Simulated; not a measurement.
**ZrCl (doublet): trial inputs and their diagnosis**

3 inputs are run for ZrCl (doublet) as typed; the log has to tell whether the result can be used and what must change.

Program: an electronic-structure code, Gaussian basis. Level of theory: the settings change from run to run. These are calculated values, not measurements.

25 further runs of the same task are left out: 11 for a known fault of the program, 4 that didn't finish, 10 set aside as unsound or not needed.

### Step 1. What is computed

The geometry is a PBE0/def2-TZVP stationary point (not a proven minimum) of the parent state, kept for this charge and spin. No spin-orbit coupling is included. Elements past krypton take def2 core potentials.

2 atoms, charge 0, spin multiplicity 2.

Atoms are counted from 1 here; the program's logs count them from 0.

Bond lengths: Zr1–Cl2 2.345 Å.

### Step 2. Try 1

The input, in.yaml:

```yaml
crystal:
  periodic: [false, false, false]
  atoms:
    - {symbol: Zr, position_ang: [0.000000, 0.000000, 0.000000]}
    - {symbol: Cl, position_ang: [0.000000, 0.000000, 2.344575]}
basis:
  gaussian: {orbitals: def2-SVP}
magnetization: {spin_polarized: false, initial_magnetization: 2}
hamiltonian: {xc: hf}
scf: {lower_state_search: light}
output: {orbitals: {seedname: orbitals}}
```

Launch:

```sh
> dft run in.yaml --threads 1 --pin off --events-out ev --progress --plain --max-ram 2393MiB
```

Standard output:

```text
Error: a molecule whose nuclei and cores have a total charge of 29 cannot have a net charge of 0 together with 2 unpaired electrons
```

Run time: 0.03 s. Hardware: 1 thread of Arm Neoverse V1, shared host.

What is wrong: The run was refused. The number of unpaired electrons doesn't fit the electron count. Fix: make charge and initial_magnetization agree.

### Step 3. Try 2

The input, in.yaml:

```yaml
crystal:
  periodic: [false, false, false]
  atoms:
    - {symbol: Zr, position_ang: [0.000000, 0.000000, 0.000000]}
    - {symbol: Cl, position_ang: [0.000000, 0.000000, 2.344575]}
basis:
  gaussian: {orbitals: def2-SVPD}
magnetization: {spin_polarized: false, initial_magnetization: 1}
hamiltonian: {xc: pbe}
correlation: {method: fic_mrcisd_q, electrons: outside_noble_gas, active_space: {window: {electrons: 3, orbitals: 3}}}
```

The command is unchanged.

Standard output:

```text
Error: invalid value for `correlation.active_space`: it starts from restricted Hartree–Fock orbitals; set hamiltonian.xc: hf without magnetization.spin_polarized
```

It took 0.03 s on 1 thread of Arm Neoverse V1, shared host.

What is wrong: The run was refused. An active space is asked on a functional's orbitals. Cure: start from Hartree-Fock.

### Step 4. Try 3

The input, in.yaml:

```yaml
crystal:
  periodic: [false, false, false]
  atoms:
    - {symbol: Zr, position_ang: [0.000000, 0.000000, 0.000000]}
    - {symbol: Cl, position_ang: [0.000000, 0.000000, 1.240749]}
basis:
  gaussian: {orbitals: def2-SVP}
magnetization: {spin_polarized: false, initial_magnetization: 1}
correlation: {active_space: {window: {electrons: 3, orbitals: 3}, states: [{multiplicity: 2, weights: [1, 1]}]}}
accuracy: high
```

Same command.

Standard output, shortened:

```text
Functional definition: HF
  name "HF"
  cite "Fock, Z. Phys. 61, 126 (1930) doi:10.1007/BF01340294"
  parent pbe
[...]
905 factors; integrals over basis functions are off by at most 3.5e-9 eV
[...]
mean field -13707.57528517 eV, -503.7441004017 hartree, gradient 2.0e-8 eV, S^2 0.750000; 13 other end points of the search recorded, 0 dependent functions left out
reference -13707.57528517 eV, -503.7441004017 hartree; 15, 14 occupied and 34, 35 virtual orbitals, 905 factors
state -13707.70183459 eV, -503.7487510071 hartree
state -13707.70183459 eV, -503.7487510071 hartree
[...]
Total energy: -13707.70183459 eV, -503.7487510071 hartree
```

Wall time 8.5 s (1 thread of Arm Neoverse V1, shared host).

Diagnosis: The run converged, which proves nothing about the input. The coordinates are scaled by the bohr-ångström factor. The shortest distance is 1.24 Å, against 2.34 Å in the geometry of step 1. Its energy belongs to another geometry. To mend it, restore the coordinates in ångström.

### Step 5. Summary

| try | level | ended | cause | time |
| --- | --- | --- | --- | --- |
| 1 | HF/def2-SVP | refused | the number of unpaired electrons doesn't fit the electron count | 0.03 s |
| 2 | MRCISD+Q(3,3)/def2-SVPD | refused | an active space is asked on a functional's orbitals | 0.03 s |
| 3 | CASSCF(3,3)/def2-SVP | converged | the coordinates are scaled by the bohr-ångström factor | 8.5 s |

2 refused, 1 converged. The input that converges on a wrong geometry or spin is the dangerous one: no error points at it, so geometry and ⟨S²⟩ have to be checked.
